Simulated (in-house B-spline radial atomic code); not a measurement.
# Db⁶³⁺: excited configurations

Aim: the energies of several excited configurations of Db⁶³⁺ above a reference configuration, each from its own self-consistent run.

Program: in-house B-spline radial atomic code version 1. Level of theory: Dirac-Hartree-Fock, average of configuration, Fermi nucleus, basis-set limit. These are calculated values, not measurements, unless marked.

**1. The atom as given**

| Item | Value |
| --- | --- |
| element | dubnium (Z = 105) |
| charge | +63 |
| electrons | 42 |
| configuration | [Kr] 4d6 |
| Hamiltonian | Dirac-Coulomb |
| nucleus | Fermi, rms radius 5.960 fm |

Outer shells as boxes (Hund's rule):

[Kr] 4d6
```
[Kr] core
4d [↑↓][↑ ][↑ ][↑ ][↑ ]
```

The boxes draw the filling by Hund's rule, which heavy ions in jj coupling don't follow; these runs average over all states of the configuration.

Input settings:

```ini
Z = 105
electrons = 42.0
configuration = [Kr] 4d6
hamiltonian = dirac
method = hf
spin_polarised = False
nucleus = fermi
rms_radius = 5.959947587995139
mass_number = 268
atomic_mass = 268.125669
speed_of_light = 137.035999084
```

This reference run was done before. Its total energy is -36449.358741 hartree, and its levels are (the highest eight at most):

```tsv
orbital	occupation	energy (eV)	<r> (bohr)
3p3/2	4	-9811.63	0.1305
3d3/2	4	-9132.45	0.1118
3d5/2	6	-8788.77	0.1175
4s1/2	2	-5586.65	0.2408
4p1/2	2	-5370.90	0.2357
4p3/2	4	-4752.78	0.2660
4d3/2	2.4	-4444.86	0.2533
4d5/2	3.6	-4330.05	0.2613
```

**2. Run with [Ar] 3d9 4s2 4p6 4d6 8p1**

The settings differ from step 1 so:

```diff
@@ -2,3 +2,3 @@
 electrons = 42.0
-configuration = [Kr] 4d6
+configuration = [Ar] 3d9 4s2 4p6 4d6 8p1
 hamiltonian = dirac
```

Results of the run (chosen fields of its result record, rounded):

```text
status: converged
iterations: 8
energy [hartree]: {"total": -36159.0923858, "kinetic": 49439.1568503, "nuclear": -91506.2807692, "coulomb": 6334.31972577, "exact_exchange": -426.288192758}
breit [hartree]: {"gaunt": 65.85183, "retardation": -6.633774, "frequency_dependence": -1.90773}
qed [hartree]: {"self_energy": 62.07848, "uehling": -19.46522, "wichmann_kroll": 1.178711}
recoil [hartree]: 0.04105174
total_with_corrections [hartree]: -36057.9490327
orbitals [hartree, bohr; first row names the columns]:
  - ["name", "occ", "eps", "<r>"]
  - ["1s1/2", 2.0, -6098.8153, 0.01106]
  - ["2s1/2", 2.0, -1324.5927, 0.045419]
  - ["2p1/2", 2.0, -1287.8312, 0.035948]
  - ["2p3/2", 4.0, -1008.9603, 0.048038]
  - ["3s1/2", 2.0, -451.48167, 0.1179]
  - ["3p1/2", 2.0, -434.93546, 0.10968]
  - ["3p3/2", 4.0, -365.82878, 0.13]
  - ["3d3/2", 3.6, -341.61912, 0.11114]
  - ["3d5/2", 5.4, -328.85482, 0.11685]
  - ["4s1/2", 2.0, -208.64865, 0.23934]
  - ["4p1/2", 2.0, -200.8001, 0.23401]
  - ["4p3/2", 4.0, -177.706, 0.26404]
  - ["4d3/2", 2.4, -166.55611, 0.25105]
  - ["4d5/2", 3.6, -162.24407, 0.25899]
  - ["8p1/2", 0.33333, -38.742569, 1.2251]
  - ["8p3/2", 0.66667, -36.746964, 1.2924]
sum_r [bohr^k]: {"-1": 871.9529, "1": 7.191, "2": 3.119178}
energy_minus_base [hartree]: 290.266355
energy_minus_base_with_corrections [hartree]: 289.823088
```

Wall time 0.63 s (1 thread, shared host).

energy_minus_base is the energy less that of the reference run.

**3. [Ar] 3d10 4s2 4p5 4d6 5g1**

The settings differ from step 2 so:

```diff
@@ -2,3 +2,3 @@
 electrons = 42.0
-configuration = [Ar] 3d9 4s2 4p6 4d6 8p1
+configuration = [Ar] 3d10 4s2 4p5 4d6 5g1
 hamiltonian = dirac
```

Result record:

```text
status: converged
iterations: 8
energy [hartree]: {"total": -36351.6224429, "kinetic": 49593.1389189, "nuclear": -92013.8423107, "coulomb": 6502.00514083, "exact_exchange": -432.924192006}
breit [hartree]: {"gaunt": 66.02584, "retardation": -6.64661, "frequency_dependence": -1.890722}
qed [hartree]: {"self_energy": 61.99587, "uehling": -19.4469, "wichmann_kroll": 1.177431}
recoil [hartree]: 0.04121129
total_with_corrections [hartree]: -36250.3663343
orbitals [hartree, bohr; first row names the columns]:
  - ["name", "occ", "eps", "<r>"]
  - ["1s1/2", 2.0, -6093.646, 0.011059]
  - ["2s1/2", 2.0, -1319.0507, 0.045427]
  - ["2p1/2", 2.0, -1282.3, 0.035956]
  - ["2p3/2", 4.0, -1003.4536, 0.048062]
  - ["3s1/2", 2.0, -447.29767, 0.11816]
  - ["3p1/2", 2.0, -430.64243, 0.11004]
  - ["3p3/2", 4.0, -361.92071, 0.13052]
  - ["3d3/2", 4.0, -337.10648, 0.11165]
  - ["3d5/2", 6.0, -324.44335, 0.11741]
  - ["4s1/2", 2.0, -205.86904, 0.24034]
  - ["4p1/2", 1.6667, -198.18926, 0.23504]
  - ["4p3/2", 3.3333, -175.38334, 0.26524]
  - ["4d3/2", 2.4, -164.04035, 0.25258]
  - ["4d5/2", 3.6, -159.79772, 0.26052]
  - ["5g7/2", 0.44444, -84.574749, 0.40393]
  - ["5g9/2", 0.55556, -84.352105, 0.40598]
sum_r [bohr^k]: {"-1": 876.7865, "1": 6.212353, "2": 1.45215}
energy_minus_base [hartree]: 97.7362977
energy_minus_base_with_corrections [hartree]: 97.4057863
```

Wall time 0.66 s (1 thread, shared host).

**4. [Ar] 3d9 4s2 4p6 4d6 6p1**

The settings differ from step 3 so:

```diff
@@ -2,3 +2,3 @@
 electrons = 42.0
-configuration = [Ar] 3d10 4s2 4p5 4d6 5g1
+configuration = [Ar] 3d9 4s2 4p6 4d6 6p1
 hamiltonian = dirac
```

Result record:

```text
status: converged
iterations: 8
energy [hartree]: {"total": -36192.1022228, "kinetic": 49477.2969056, "nuclear": -91610.493967, "coulomb": 6367.6854754, "exact_exchange": -426.590636877}
breit [hartree]: {"gaunt": 65.90273, "retardation": -6.642078, "frequency_dependence": -1.909947}
qed [hartree]: {"self_energy": 62.08534, "uehling": -19.4661, "wichmann_kroll": 1.178787}
recoil [hartree]: 0.04107593
total_with_corrections [hartree]: -36090.9124258
orbitals [hartree, bohr; first row names the columns]:
  - ["name", "occ", "eps", "<r>"]
  - ["1s1/2", 2.0, -6097.8479, 0.01106]
  - ["2s1/2", 2.0, -1323.6982, 0.04542]
  - ["2p1/2", 2.0, -1286.9244, 0.035949]
  - ["2p3/2", 4.0, -1008.0726, 0.048039]
  - ["3s1/2", 2.0, -450.66469, 0.11791]
  - ["3p1/2", 2.0, -434.11391, 0.10969]
  - ["3p3/2", 4.0, -365.02319, 0.13002]
  - ["3d3/2", 3.6, -340.79558, 0.11116]
  - ["3d5/2", 5.4, -328.03606, 0.11686]
  - ["4s1/2", 2.0, -207.92049, 0.2394]
  - ["4p1/2", 2.0, -200.07054, 0.23407]
  - ["4p3/2", 4.0, -176.99511, 0.26413]
  - ["4d3/2", 2.4, -165.83113, 0.25118]
  - ["4d5/2", 3.6, -161.52405, 0.25912]
  - ["6p1/2", 0.33333, -73.883702, 0.63704]
  - ["6p3/2", 0.66667, -68.69311, 0.68628]
sum_r [bohr^k]: {"-1": 872.9454, "1": 6.592561, "2": 1.821487}
energy_minus_base [hartree]: 257.256518
energy_minus_base_with_corrections [hartree]: 256.859695
```

It took 0.57 s on 1 thread, shared host.

**5. Run with [Ar] 3d9 4s2 4p6 4d6 5p1**

The settings differ from step 4 so:

```diff
@@ -2,3 +2,3 @@
 electrons = 42.0
-configuration = [Ar] 3d9 4s2 4p6 4d6 6p1
+configuration = [Ar] 3d9 4s2 4p6 4d6 5p1
 hamiltonian = dirac
```

Result record:

```text
status: converged
iterations: 8
energy [hartree]: {"total": -36228.3069201, "kinetic": 49520.6340423, "nuclear": -91722.6363879, "coulomb": 6400.88065613, "exact_exchange": -427.185230546}
breit [hartree]: {"gaunt": 65.97629, "retardation": -6.653613, "frequency_dependence": -1.913014}
qed [hartree]: {"self_energy": 62.09502, "uehling": -19.46738, "wichmann_kroll": 1.178898}
recoil [hartree]: 0.04107773
total_with_corrections [hartree]: -36127.049654
orbitals [hartree, bohr; first row names the columns]:
  - ["name", "occ", "eps", "<r>"]
  - ["1s1/2", 2.0, -6096.8158, 0.01106]
  - ["2s1/2", 2.0, -1322.7706, 0.045422]
  - ["2p1/2", 2.0, -1285.9796, 0.03595]
  - ["2p3/2", 4.0, -1007.1548, 0.048041]
  - ["3s1/2", 2.0, -449.84947, 0.11793]
  - ["3p1/2", 2.0, -433.29298, 0.1097]
  - ["3p3/2", 4.0, -364.22508, 0.13004]
  - ["3d3/2", 3.6, -339.97018, 0.11118]
  - ["3d5/2", 5.4, -327.21744, 0.11689]
  - ["4s1/2", 2.0, -207.24661, 0.2395]
  - ["4p1/2", 2.0, -199.39726, 0.23419]
  - ["4p3/2", 4.0, -176.35116, 0.26434]
  - ["4d3/2", 2.4, -165.16036, 0.25141]
  - ["4d5/2", 3.6, -160.86042, 0.25936]
  - ["5p1/2", 0.33333, -113.15093, 0.41225]
  - ["5p3/2", 0.66667, -103.37476, 0.45291]
sum_r [bohr^k]: {"-1": 874.0135, "1": 6.365102, "2": 1.537473}
energy_minus_base [hartree]: 221.051821
energy_minus_base_with_corrections [hartree]: 220.722467
```

Run time: 0.58 s. Hardware: 1 thread, shared host.

Radial density 4πr²n(r) and radial functions P(r) = rR(r):

```tsv
r (bohr)	4πr²n	3d5/2	4d5/2	5p3/2
0.00107	52.63	0.0001	0.0001	0.0087
0.00158	78.74	0.0004	0.0003	0.0175
0.00231	110.7	0.0012	0.0008	0.0339
0.00340	145.3	0.0034	0.0023	0.0651
0.00499	171.8	0.0098	0.0067	0.1211
0.00732	178.1	0.0276	0.0188	0.2157
0.0108	162.8	0.0760	0.0516	0.3621
0.0158	153.4	0.1943	0.1311	0.5414
0.0232	180.8	0.4650	0.3106	0.6798
0.0340	208.4	0.9960	0.6502	0.5938
0.0500	175.8	1.8419	1.1384	0.0780
0.0734	170.0	2.7333	1.4586	-0.6970
0.108	180.6	2.9818	0.9172	-0.7970
0.158	93.86	2.1112	-0.7550	0.4503
0.232	84.38	0.8035	-2.1907	1.1704
0.341	37.60	0.1259	-1.6750	-0.7308
0.501	5.111	0.0055	-0.4339	-1.8285
0.735	0.2869	0.0000	-0.0279	-0.5899
1.08	0.0006847	0.0000	-0.0002	-0.0305
1.59	1.217e-08	0.0000	0.0000	-0.0001
```

On the record's full grid the radial density has clear maxima near r = 0.0073, 0.034, 0.089, 0.23 bohr.

**6. Configuration [Kr] 4d5 5p1**

The settings differ from step 5 so:

```diff
@@ -2,3 +2,3 @@
 electrons = 42.0
-configuration = [Ar] 3d9 4s2 4p6 4d6 5p1
+configuration = [Kr] 4d5 5p1
 hamiltonian = dirac
```

Result record:

```text
status: converged
iterations: 8
energy [hartree]: {"total": -36394.9081685, "kinetic": 49683.6812805, "nuclear": -92149.7651876, "coulomb": 6507.12769203, "exact_exchange": -435.951953467}
breit [hartree]: {"gaunt": 66.36205, "retardation": -6.69322, "frequency_dependence": -1.913594}
qed [hartree]: {"self_energy": 62.07294, "uehling": -19.45947, "wichmann_kroll": 1.17842}
recoil [hartree]: 0.04109177
total_with_corrections [hartree]: -36293.31995
orbitals [hartree, bohr; first row names the columns]:
  - ["name", "occ", "eps", "<r>"]
  - ["1s1/2", 2.0, -6092.6495, 0.01106]
  - ["2s1/2", 2.0, -1318.7175, 0.045434]
  - ["2p1/2", 2.0, -1281.8765, 0.03596]
  - ["2p3/2", 4.0, -1003.1682, 0.048067]
  - ["3s1/2", 2.0, -447.31195, 0.11818]
  - ["3p1/2", 2.0, -430.6644, 0.10997]
  - ["3p3/2", 4.0, -361.98085, 0.13041]
  - ["3d3/2", 4.0, -337.06595, 0.1117]
  - ["3d5/2", 6.0, -324.41559, 0.11745]
  - ["4s1/2", 2.0, -206.23425, 0.24035]
  - ["4p1/2", 2.0, -198.29359, 0.23514]
  - ["4p3/2", 4.0, -175.46491, 0.26541]
  - ["4d3/2", 2.0, -164.28828, 0.25257]
  - ["4d5/2", 3.0, -160.04266, 0.26052]
  - ["5p1/2", 0.33333, -112.80307, 0.41346]
  - ["5p3/2", 0.66667, -103.07794, 0.45412]
sum_r [bohr^k]: {"-1": 878.0812, "1": 6.246523, "2": 1.488971}
energy_minus_base [hartree]: 54.4505721
energy_minus_base_with_corrections [hartree]: 54.4521706
```

Wall time 0.52 s (1 thread, shared host).

**7. The excitation energies**

| net move | configuration | energy above the reference (eV) | with Breit, QED, recoil (eV) | largest <r> (bohr) |
| --- | --- | --- | --- | --- |
| 4d → 5p | [Kr] 4d5 5p1 | 1481.68 | 1481.72 | 0.454 |
| 4p → 5g | [Ar] 3d10 4s2 4p5 4d6 5g1 | 2659.54 | 2650.55 | 0.406 |
| 3d → 5p | [Ar] 3d9 4s2 4p6 4d6 5p1 | 6015.13 | 6006.16 | 0.453 |
| 3d → 6p | [Ar] 3d9 4s2 4p6 4d6 6p1 | 7000.31 | 6989.51 | 0.686 |
| 3d → 8p | [Ar] 3d9 4s2 4p6 4d6 8p1 | 7898.55 | 7886.49 | 1.29 |

Quantum defects of the promoted electron, δ = n − ζ/√(−2ε) with ζ = 64 and ε its orbital energy in hartree:

| promotion | δ |
| --- | --- |
| 4d → 5p | 0.611 |
| 4p → 5g | 0.075 |
| 3d → 5p | 0.618 |
| 3d → 6p | 0.607 |
| 3d → 8p | 0.601 |

What this shows: At the bottom stands 4d → 5p (1481.68 eV), at the top 3d → 8p (7898.55 eV). 3 of them lie more than 2 % above the ionisation threshold that Koopmans' theorem gives (4330.05 eV), where such states can decay by emitting an electron. Of those tabulated, the defect is largest for 5p (0.62) and least for 5g (0.08); at this charge much of the defect is relativistic. Two partly filled shells share a symmetry and can mix in the average, which may lower the energy, for: 3d → 5p; 3d → 6p; 3d → 8p. These are averages over configurations, without correlation, not spectroscopic levels.
